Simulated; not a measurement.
# Cs2NaScF6: one candidate structure, part 2 of 2

Aim: relax Cs2NaScF6 from this start, structure listed in a database for this formula (Fm-3m, No. 225), and see where it ends.

DFT PBE, scalar-relativistic, plane waves, PAW. The steps go on from the part before.

### 3 Relaxing cell and atoms

File input.yaml:

```yaml
crystal:
  lattice:
    - [0.0, 4.496448, 4.496448]
    - [4.496448, 0.0, 4.496448]
    - [4.496448, 4.496448, 0.0]
  atoms:
    - { symbol: Cs, position: [0.75, 0.75, 0.75] }
    - { symbol: Cs, position: [0.25, 0.25, 0.25] }
    - { symbol: Na, position: [0.5, 0.5, 0.5] }
    - { symbol: Sc, position: [0.0, 0.0, 0.0] }
    - { symbol: F, position: [0.771444, 0.228556, 0.228556] }
    - { symbol: F, position: [0.228556, 0.228556, 0.771444] }
    - { symbol: F, position: [0.228556, 0.771444, 0.771444] }
    - { symbol: F, position: [0.228556, 0.771444, 0.228556] }
    - { symbol: F, position: [0.771444, 0.228556, 0.771444] }
    - { symbol: F, position: [0.771444, 0.771444, 0.228556] }
basis:
  ecutwfc: 420
kpoints:
  mp_grid: { grid: [6, 6, 6] }
hamiltonian:
  xc: pbe
scf:
  occupations: { method: gaussian, width: 0.02 }
output:
  forces: true
  stress: true
  eigenvalues: true
relax:
  adjacent_minimum: "off"
  f_tol: 0.01
  max_steps: 80
  cell: { stress_tol: 0.05 }
```

On the command line:

```console
dft run input.yaml --threads 1 --pin off --max-ram 2560MiB --backend cpu --events-out ev --progress --plain --runs-dir out
```

Log:

```text
Warning: RAYON_NUM_THREADS=1 ignored (pool sized by the plan → 1); use --threads N
Engine: dft, x86_64-unknown-linux-gnu
Pseudopotentials: kind: paw
Pseudopotential: Cs, paw, valence charge 9, recommended cutoff 420 eV (normal), Cs.paw
Pseudopotential: Na, paw, valence charge 9, recommended cutoff 420 eV (normal), Na.paw
Pseudopotential: Sc, paw, valence charge 11, recommended cutoff 420 eV (normal), Sc.paw
Pseudopotential: F, paw, valence charge 7, recommended cutoff 420 eV (normal), F.paw
Functional definition: PBE
  parameter kappa = 0.804
  parameter beta = 0.06672455060314922
  exchange = pbe_x(kappa = kappa, mu = beta*pi^2/3)
  correlation = pbe_c(beta = beta)
Crystal: 10 atoms, lattice volume = 181.819 Å³
Basis set: ecut = 420 eV, 3527 PW (Γ), exchange–correlation on 90×90×90 points (8 copies of the dense FFT grid, shifted against one another)
Bands: 50, of which v1, the nominal top of the filled ones, is band 40 counted from 1 (39 counted from 0)
Symmetry: 48 space group operations
Space group: Fm-3m (ITA 225), of the structure as read, at distance tolerance 5.7e-5 Å
k-points: 16 of 216
Non-local potential: Cs, projectors of the file, l = 0: 3, l = 1: 2, l = 2: 2, l = 3: 2
Non-local potential: Na, projectors of the file, l = 0: 3, l = 1: 2, l = 2: 1
Non-local potential: Sc, projectors of the file, l = 0: 3, l = 1: 2, l = 2: 3, l = 3: 1
Non-local potential: F, projectors of the file, l = 0: 2, l = 1: 2, l = 2: 1
PAW form: soft (Blöchl's): semilocal exchange-correlation on the pseudo side does not see the compensation charge
PAW one-centre angular grid: Cs, 194 points (default); XC on 64 Gauss nodes
PAW one-centre angular grid: Na, 110 points (default); XC on 64 Gauss nodes
PAW one-centre angular grid: Sc, 590 points (default); XC on 64 Gauss nodes
PAW one-centre angular grid: F, 110 points (default); XC on 64 Gauss nodes
Initial density: superposition of atomic densities (neutral atoms: chi_scale 0, normalization atom), corrected by the library's trained network
Initial wavefunctions: pseudopotential atomic-orbital guess
Functional: x = pbe(κ = 0.804, μ = 0.2195149727645171), c = pbe(β = 0.06672455060314922)
SCF iter   1: F=—  HF=-19830.371187 eV  |F-HF|=—  |Δ(HF+E_count)|=         —  Δρ=5.50e-4  dr2=2.25e-4  ethr=1.77e-3  ⟨swp⟩=6.6  Hψ=3389  notcnv=0
preconditioner: auto → Resta (q_TF=auto, 2.379 Å⁻¹)  ε∞=3.0  [insulator: Δε(μ)=6.856 eV  Ē_g=16.983 eV  σ=0.020 eV  W_gap=1.00  n_scr=50 (ndim 8)  ℏωp=24.0 eV  f_vac=0.067  D(μ)=0.00/eV (n_scr^D=0)  ε∞_Penn≈3.0]
SCF iter   2: F=—  HF=-19830.371592 eV  |F-HF|=—  |Δ(HF+E_count)|=   4.05e-4  Δρ=3.13e-4  dr2=6.00e-5  ethr=2.81e-7  ⟨swp⟩=2.1  Hψ=1636  notcnv=0  defer=57
SCF iter   3: F=—  HF=-19830.371703 eV  |F-HF|=—  |Δ(HF+E_count)|=   1.11e-4  Δρ=1.43e-4  dr2=1.43e-5  ethr=7.50e-8  ⟨swp⟩=2.1  Hψ=1224  notcnv=0  defer=57
SCF iter   4: F=—  HF=-19830.371755 eV  |F-HF|=—  |Δ(HF+E_count)|=   5.20e-5  Δρ=2.48e-5  dr2=8.18e-7  ethr=1.79e-8  ⟨swp⟩=2.1  Hψ=1125  notcnv=0  defer=57
iter 5 did not close the SCF: its close was put off for the readings that it lacked (scf_convergence_deferred on its scf_iter line)
SCF iter   5: F=-19830.371757 eV  HF=-19830.371757 eV  |F-HF|=8.80e-8  |Δ(HF+E_count)|=   1.52e-6  Δρ=6.25e-6  dr2=6.95e-8  ethr=1.02e-9  ⟨swp⟩=2.0  Hψ=1282  notcnv=0  defer=57
SCF iter   6: F=-19830.371757 eV  HF=-19830.371757 eV  |F-HF|=8.55e-10  |Δ(HF+E_count)|=   1.09e-7  Δρ=1.85e-6  dr2=4.81e-9  ethr=8.68e-11  ⟨swp⟩=7.0  Hψ=3209  notcnv=0
SCF 1 converged in 6 iterations: F = -19830.371757 eV  dr2 = 4.81e-9
relax step   1: F+E_penalty+E_count = -19830.37175697 eV  Δ(F+E_penalty+E_count) = +0.000e0 eV  max|allowed force component| = 7.605e-2 eV/Å  Δτ_max = 0.0000 Å  P = -0.238 GPa  Ω = 181.819 Å³  (6 SCF iters, dr2 threshold 1.00e-7 eV, accepted)
Crystal: 10 atoms, lattice volume = 181.607 Å³
Initial density: handed on by an earlier stage of this run
Initial wavefunctions: those handed on with the density
iter 1 solved again at ethr=1.80e-7 eV; its pass at ethr=3.10e-3 eV (dr2=1.44e-4 eV) is discarded
SCF iter   1: F=—  HF=-19830.373665 eV  |F-HF|=—  |Δ(HF+E_count)|=         —  Δρ=4.52e-4  dr2=1.43e-4  ethr=1.80e-7  ⟨swp⟩=2.0  Hψ=3114  notcnv=0
preconditioner: auto → Resta (q_TF=auto, 2.380 Å⁻¹)  ε∞=3.0  [insulator: Δε(μ)=6.873 eV  Ē_g=16.998 eV  σ=0.020 eV  W_gap=1.00  n_scr=50 (ndim 8)  ℏωp=24.0 eV  f_vac=0.066  D(μ)=0.00/eV (n_scr^D=0)  ε∞_Penn≈3.0]
SCF iter   2: F=—  HF=-19830.373411 eV  |F-HF|=—  |Δ(HF+E_count)|=   2.54e-4  Δρ=2.25e-4  dr2=2.65e-5  ethr=1.78e-7  ⟨swp⟩=2.6  Hψ=1296  notcnv=0
SCF iter   3: F=—  HF=-19830.373406 eV  |F-HF|=—  |Δ(HF+E_count)|=   5.22e-6  Δρ=4.45e-5  dr2=1.52e-6  ethr=3.31e-8  ⟨swp⟩=2.0  Hψ=1088  notcnv=0
SCF iter   4: F=—  HF=-19830.373406 eV  |F-HF|=—  |Δ(HF+E_count)|=   8.83e-8  Δρ=2.00e-5  dr2=4.39e-7  ethr=4.52e-10  ⟨swp⟩=5.8  Hψ=3053  notcnv=0
SCF iter   5: F=-19830.373405 eV  HF=-19830.373405 eV  |F-HF|=1.98e-9  |Δ(HF+E_count)|=   8.80e-8  Δρ=2.99e-6  dr2=2.04e-8  ethr=4.52e-10  ⟨swp⟩=4.8  Hψ=2662  notcnv=0
SCF 2 converged in 5 iterations: F = -19830.373405 eV  dr2 = 2.04e-8
relax step   2: F+E_penalty+E_count = -19830.37340543 eV  Δ(F+E_penalty+E_count) = -1.648e-3 eV  max|allowed force component| = 1.934e-2 eV/Å  Δτ_max = 0.0033 Å  P = -0.044 GPa  Ω = 181.607 Å³  energy of the carried Pulay correction = +5.067e-4 eV  (5 SCF iters, dr2 threshold 3.61e-7 eV, accepted)
Crystal: 10 atoms, lattice volume = 181.635 Å³
iter 1 solved again at ethr=2.54e-8 eV; its pass at ethr=3.10e-3 eV (dr2=2.03e-5 eV) is discarded
SCF iter   1: F=—  HF=-19830.373641 eV  |F-HF|=—  |Δ(HF+E_count)|=         —  Δρ=1.87e-4  dr2=2.20e-5  ethr=2.54e-8  ⟨swp⟩=2.0  Hψ=3106  notcnv=0
preconditioner: auto → Resta (q_TF=auto, 2.380 Å⁻¹)  ε∞=3.0  [insulator: Δε(μ)=6.895 eV  Ē_g=17.008 eV  σ=0.020 eV  W_gap=1.00  n_scr=50 (ndim 8)  ℏωp=24.0 eV  f_vac=0.066  D(μ)=0.00/eV (n_scr^D=0)  ε∞_Penn≈3.0]
SCF iter   2: F=—  HF=-19830.373416 eV  |F-HF|=—  |Δ(HF+E_count)|=   2.25e-4  Δρ=9.10e-5  dr2=4.35e-6  ethr=2.54e-8  ⟨swp⟩=2.0  Hψ=1334  notcnv=0
SCF iter   3: F=—  HF=-19830.373415 eV  |F-HF|=—  |Δ(HF+E_count)|=   7.71e-7  Δρ=2.86e-5  dr2=7.12e-7  ethr=5.43e-9  ⟨swp⟩=2.0  Hψ=1138  notcnv=0
SCF iter   4: F=—  HF=-19830.373415 eV  |F-HF|=—  |Δ(HF+E_count)|=   1.61e-7  Δρ=8.08e-6  dr2=4.03e-8  ethr=8.90e-10  ⟨swp⟩=2.0  Hψ=1110  notcnv=0
SCF iter   5: F=-19830.373415 eV  HF=-19830.373415 eV  |F-HF|=1.82e-10  |Δ(HF+E_count)|=   4.06e-9  Δρ=1.34e-6  dr2=2.55e-9  ethr=2.92e-11  ⟨swp⟩=3.4  Hψ=2135  notcnv=0
SCF 3 converged in 5 iterations: F = -19830.373415 eV  dr2 = 2.55e-9
relax step   3: F+E_penalty+E_count = -19830.37341458 eV  Δ(F+E_penalty+E_count) = -9.145e-6 eV  max|allowed force component| = 1.179e-4 eV/Å  Δτ_max = 0.0014 Å  P = +0.002 GPa  Ω = 181.635 Å³  energy of the carried Pulay correction = +4.383e-4 eV  (5 SCF iters, dr2 threshold 2.34e-8 eV, accepted)
Initial wavefunctions: pseudopotential atomic-orbital guess (no wavefunctions were taken with the density)
iter 1 solved again at ethr=3.19e-7 eV; its pass at ethr=3.10e-3 eV (dr2=2.55e-4 eV) is discarded
SCF iter   1: F=—  HF=-19830.373517 eV  |F-HF|=—  |Δ(HF+E_count)|=         —  Δρ=3.58e-6  dr2=1.38e-8  ethr=3.19e-7  ⟨swp⟩=3.1  Hψ=4990  notcnv=0
eigensolver tolerance schedule: the retry pair's looser diagonalisation over-reported the residual by 18524.33 of it (diagonalisation noise at an unbounded share of the residual, at the tolerance the schedule requests for it); recorded, not acted on — ethr = c·dr2/N_el stays at c = 1.0e-1
preconditioner: auto → Resta (q_TF=auto, 2.380 Å⁻¹)  ε∞=3.0  [insulator: Δε(μ)=6.897 eV  Ē_g=17.009 eV  σ=0.020 eV  W_gap=1.00  n_scr=50 (ndim 8)  ℏωp=24.0 eV  f_vac=0.066  D(μ)=0.00/eV (n_scr^D=0)  ε∞_Penn≈3.0]
SCF iter   2: F=—  HF=-19830.373415 eV  |F-HF|=—  |Δ(HF+E_count)|=   1.02e-4  Δρ=2.16e-6  dr2=3.42e-9  ethr=1.72e-11  ⟨swp⟩=3.4  Hψ=2009  notcnv=0
SCF iter   3: F=—  HF=-19830.373415 eV  |F-HF|=—  |Δ(HF+E_count)|=   1.71e-9  Δρ=1.35e-6  dr2=1.40e-9  ethr=4.27e-12  ⟨swp⟩=1.0  Hψ=800  notcnv=0
SCF iter   4: F=—  HF=-19830.373415 eV  |F-HF|=—  |Δ(HF+E_count)|=   1.70e-9  Δρ=2.64e-7  dr2=1.12e-10  ethr=1.75e-12  ⟨swp⟩=2.0  Hψ=1216  notcnv=0
SCF iter   5: F=-19830.373415 eV  HF=-19830.373415 eV  |F-HF|=2.91e-11  |Δ(HF+E_count)|=  1.82e-11  Δρ=2.30e-7  dr2=5.36e-11  ethr=1.00e-12  ⟨swp⟩=4.4  Hψ=2495  notcnv=0
SCF 4 converged in 5 iterations: F = -19830.373415 eV  dr2 = 5.36e-11
relax step   4: F+E_penalty+E_count = -19830.37341458 eV  Δ(F+E_penalty+E_count) = -3.056e-10 eV  max|allowed force component| = 1.145e-4 eV/Å  Δτ_max = 0.0000 Å  P = -0.003 GPa  Ω = 181.635 Å³  stress off target by 3.17e-3 GPa  SCF on the basis re-selected at this cell (its energy is not comparable with the rows above)  (5 SCF iters)
basis re-selected at this cell: Δ(F+E_penalty+E_count) = -3.056e-10 eV, ΔP = -0.005 GPa vs the last step (what re-selecting the basis moved, of the pressure what is left beyond the Pulay correction that the steps carried, after the strain that the cell walked since its last selection, with what the two solves' SCF thresholds leave and, on support functions, any second-order correction that the steps lacked; it is no measure of the basis error at this ecutwfc). This SCF's stress stands 3.17e-3 GPa from its target on what of the cell is left free (relax.cell.stress_tol is 5.00e-2 GPa) and its largest allowed force component is 1.14e-4 eV/Å (relax.f_tol is 1.00e-2 eV/Å): within both
SCF converged after 5 iterations
Free energy (F): -19830.373415 eV
Harris-Foulkes:  -19830.373415 eV  (|F-HF|=2.91e-11)
Internal energy: -19830.373415 eV  (E = F + TS)
E sigma→0 (E₀):  -19830.373415 eV
Fermi energy:    5.478856 eV
--- Per-component energies (eV) ---
  E_band       = -664.115445
  E_kinetic    = 1910.274008
  E_local      = -6764.025568  (includes V_loc(G=0)·N_el)
  E_nonlocal   = 692.205340
  E_hartree    = 2570.398924
  E_xc         = -977.011899
  E_vxc        = -1053.793900  (∫ρ·V_xc dr)
  E_paw        = -12552.491582  (= ΣΔE_a)
  E_vpaw       = -589.585066  (= ΣTr[D̂ρ^β])
  E_aug_tail   = 0.012416  (compensation charges beyond the density's cutoff)
  E_ewald      = -4709.735055
  E_smearing   = -0.000000  (= −TS)
  E_closure    = 0.000000  (closes the sum)
  Σ components = -19830.373415   (vs F -19830.373415, Δ=0.00e0)
--- Forces (eV/Å), atoms counted from 1 ---
  atom   1  Cs     0.00000000    -0.00000000    -0.00000000
  atom   2  Cs    -0.00000000     0.00000000     0.00000000
  atom   3  Na     0.00000000    -0.00000000     0.00000000
  atom   4  Sc     0.00000000     0.00000000    -0.00000000
  atom   5  F      0.00011448     0.00000000     0.00000000
  atom   6  F     -0.00000000     0.00000000     0.00011448
  atom   7  F     -0.00011448     0.00000000     0.00000000
  atom   8  F      0.00000000     0.00011448     0.00000000
  atom   9  F     -0.00000000    -0.00011448     0.00000000
  atom  10  F      0.00000000    -0.00000000    -0.00011448
  max |Σ_I F_I| component: 1.14e-18 eV/Å
--- Stress (GPa, compression-positive) ---
       -0.003170      -0.000000      -0.000000
       -0.000000      -0.003170       0.000000
       -0.000000       0.000000      -0.003170
  P = ⅓ Tr σ = -0.0032 GPa (-0.032 kbar)
--- Band table (eV; the first three rows and the last of 16) ---
  k-point 0: bands = ["-45.4842", "-43.8790", "-22.6987", "-22.6987", "-22.6987", "-17.4732", "-17.4732", "-17.4732", "-17.4227", "-17.1502", "-17.1502", "-16.7747", "-16.7747", "-16.7747", "-15.0583", "-15.0388", "-2.5449", "-2.5449", "-2.5449", "-2.0649", "-2.0649", "-2.0649", "0.0044", "0.5409", "0.5409", "1.0950", "1.0950", "1.0950", "1.3241", "1.3241", "1.3241", "1.5949", "1.5949", "1.5949", "1.9316", "1.9316", "1.9316", "2.0305", "2.0305", "2.0305", "8.9272", "8.9272", "8.9272", "9.1993", "10.4053", "10.4053", "11.1286", "11.1286", "11.1286", "11.3549"]
  k-point 1: bands = ["-45.4842", "-43.8790", "-22.6989", "-22.6986", "-22.6986", "-17.5277", "-17.4883", "-17.4883", "-17.3385", "-17.1229", "-17.1229", "-16.7996", "-16.7871", "-16.7871", "-15.0639", "-15.0458", "-2.4941", "-2.4941", "-2.4347", "-2.0718", "-2.0718", "-2.0126", "0.0621", "0.5174", "0.5174", "0.9999", "1.1189", "1.1189", "1.1762", "1.2559", "1.2559", "1.5885", "1.5885", "1.6139", "1.7932", "1.9007", "1.9007", "2.0094", "2.0165", "2.0165", "8.9421", "8.9421", "8.9442", "9.5094", "10.5562", "10.5562", "11.1998", "11.1998", "11.2367", "11.5322"]
  k-point 2: bands = ["-45.4842", "-43.8790", "-22.6994", "-22.6985", "-22.6985", "-17.5699", "-17.5141", "-17.5141", "-17.2218", "-17.0674", "-17.0674", "-16.8644", "-16.8173", "-16.8173", "-15.0735", "-15.0615", "-2.3656", "-2.3656", "-2.1691", "-2.1101", "-2.1101", "-1.9143", "0.1954", "0.4720", "0.4720", "0.7743", "0.8709", "1.1295", "1.1295", "1.1612", "1.1612", "1.5230", "1.5593", "1.5593", "1.6600", "1.8674", "1.8674", "1.9600", "1.9746", "1.9746", "8.9679", "8.9679", "8.9828", "10.2520", "10.7960", "10.7960", "11.3758", "11.5365", "11.5365", "11.9923"]
  k-point 15: bands = ["-45.4842", "-43.8790", "-22.6993", "-22.6990", "-22.6988", "-17.5322", "-17.4767", "-17.4749", "-17.2753", "-17.1870", "-17.0862", "-16.8303", "-16.7951", "-16.7840", "-15.0855", "-15.0789", "-2.2599", "-2.2054", "-2.1584", "-2.0179", "-1.8812", "-1.7793", "0.1837", "0.3916", "0.5087", "0.5799", "0.7815", "0.9532", "0.9593", "1.0006", "1.0490", "1.4919", "1.5370", "1.6141", "1.6567", "1.7314", "1.7802", "1.8146", "1.9017", "1.9928", "8.9855", "9.0259", "9.0477", "10.2088", "11.0390", "11.2757", "11.7102", "11.7229", "11.8642", "12.2352"]
--- Relaxed structure (3 steps of the walk, 3 accepted, 1 SCFs on fresh bases) ---
  F+E_penalty+E_count = -19830.37341458 eV   max|allowed force component| = 1.145e-4 eV/Å   (the final SCF, on the basis selected at the relaxed cell)
  cell:  # Å, volume = 181.6354 Å³
    - [3.0572232197373543e-34, 4.494935578888039, 4.494935578888039]
    - [4.494935578888039, 2.4203017156254057e-34, 4.494935578888039]
    - [4.494935578888039, 4.494935578888039, -1.2738430082238976e-35]
  atoms:
    - { symbol: Cs, position: [0.75, 0.75, 0.75] }
    - { symbol: Cs, position: [0.25, 0.25, 0.25] }
    - { symbol: Na, position: [0.5, 0.5, 0.5] }
    - { symbol: Sc, position: [-3.857986294908352e-20, 2.4112414343177203e-20, 1.9289931474541767e-20] }
    - { symbol: F, position: [0.7719711095401782, 0.22802889045982178, 0.22802889045982178] }
    - { symbol: F, position: [0.22802889045982175, 0.22802889045982175, 0.7719711095401782] }
    - { symbol: F, position: [0.22802889045982155, 0.7719711095401784, 0.7719711095401784] }
    - { symbol: F, position: [0.22802889045982178, 0.7719711095401782, 0.22802889045982178] }
    - { symbol: F, position: [0.7719711095401784, 0.22802889045982155, 0.7719711095401784] }
    - { symbol: F, position: [0.7719711095401784, 0.7719711095401784, 0.22802889045982155] }
```

Wall time 39 s (1 thread of Intel Xeon at 2.70GHz, shared host); peak memory 0.54 GiB.

Step by step:

| step | energy from step 1 (eV/cell) | largest force component (eV/Å) | pressure (GPa) | volume (Å³) |
| --- | --- | --- | --- | --- |
| 1 | 0.0000 | 0.0761 | -0.24 | 181.82 |
| 2 | -0.0016 | 0.0193 | -0.04 | 181.61 |
| 3 | -0.0017 | 0.0001 | 0.00 | 181.64 |
| 4 | -0.0017 | 0.0001 | 0.00 | 181.64 |

Step 1 is the start. Step 4 repeats the geometry before it on a plane-wave basis chosen anew for that cell, so its energy need not be comparable with the rows above.

Lengths and angles in the start's conventional setting:

|  | before | after | change |
| --- | --- | --- | --- |
| a (Å) | 8.993 | 8.990 | 0.0 % |
| b (Å) | 8.993 | 8.990 | 0.0 % |
| c (Å) | 8.993 | 8.990 | 0.0 % |
| volume (Å³/atom) | 18.18 | 18.16 | -0.1 % |
| shortest distance (Å) | 2.055 | 2.050 | -0.3 % |
| space group (0.01 Å) | Fm-3m | Fm-3m | same |

The run keeps the 48 symmetry operations of the start, so it could not have lowered the symmetry.

### 4 Results

The summary covers parts 1 to 2. Changes of volume or cell count from the first structure of part 1.

Formation energies count from the elements, computed with the same settings in runs not shown here.

```
                          quantity                                                                      value
               cell (conventional)  a = 8.990 Å, b = 8.990 Å, c = 8.990 Å, α = 90.00°, β = 90.00°, γ = 90.00°
                       space group                                                            Fm-3m (No. 225)
                            volume                                                              18.16 Å³/atom
                   gap on the mesh                                                                    6.90 eV
formation energy from the elements                                                             -3.306 eV/atom
```

In words: The space group stayed Fm-3m, and from the first guess the volume went from 18.18 to 18.16 Å³/atom. With -3.31 eV/atom it lies under the elements, which doesn't yet make it stable against other compounds of them.

The gaps are Kohn-Sham values of a semilocal functional, not quasiparticle or optical gaps. Such gaps usually fall short of the measured ones.
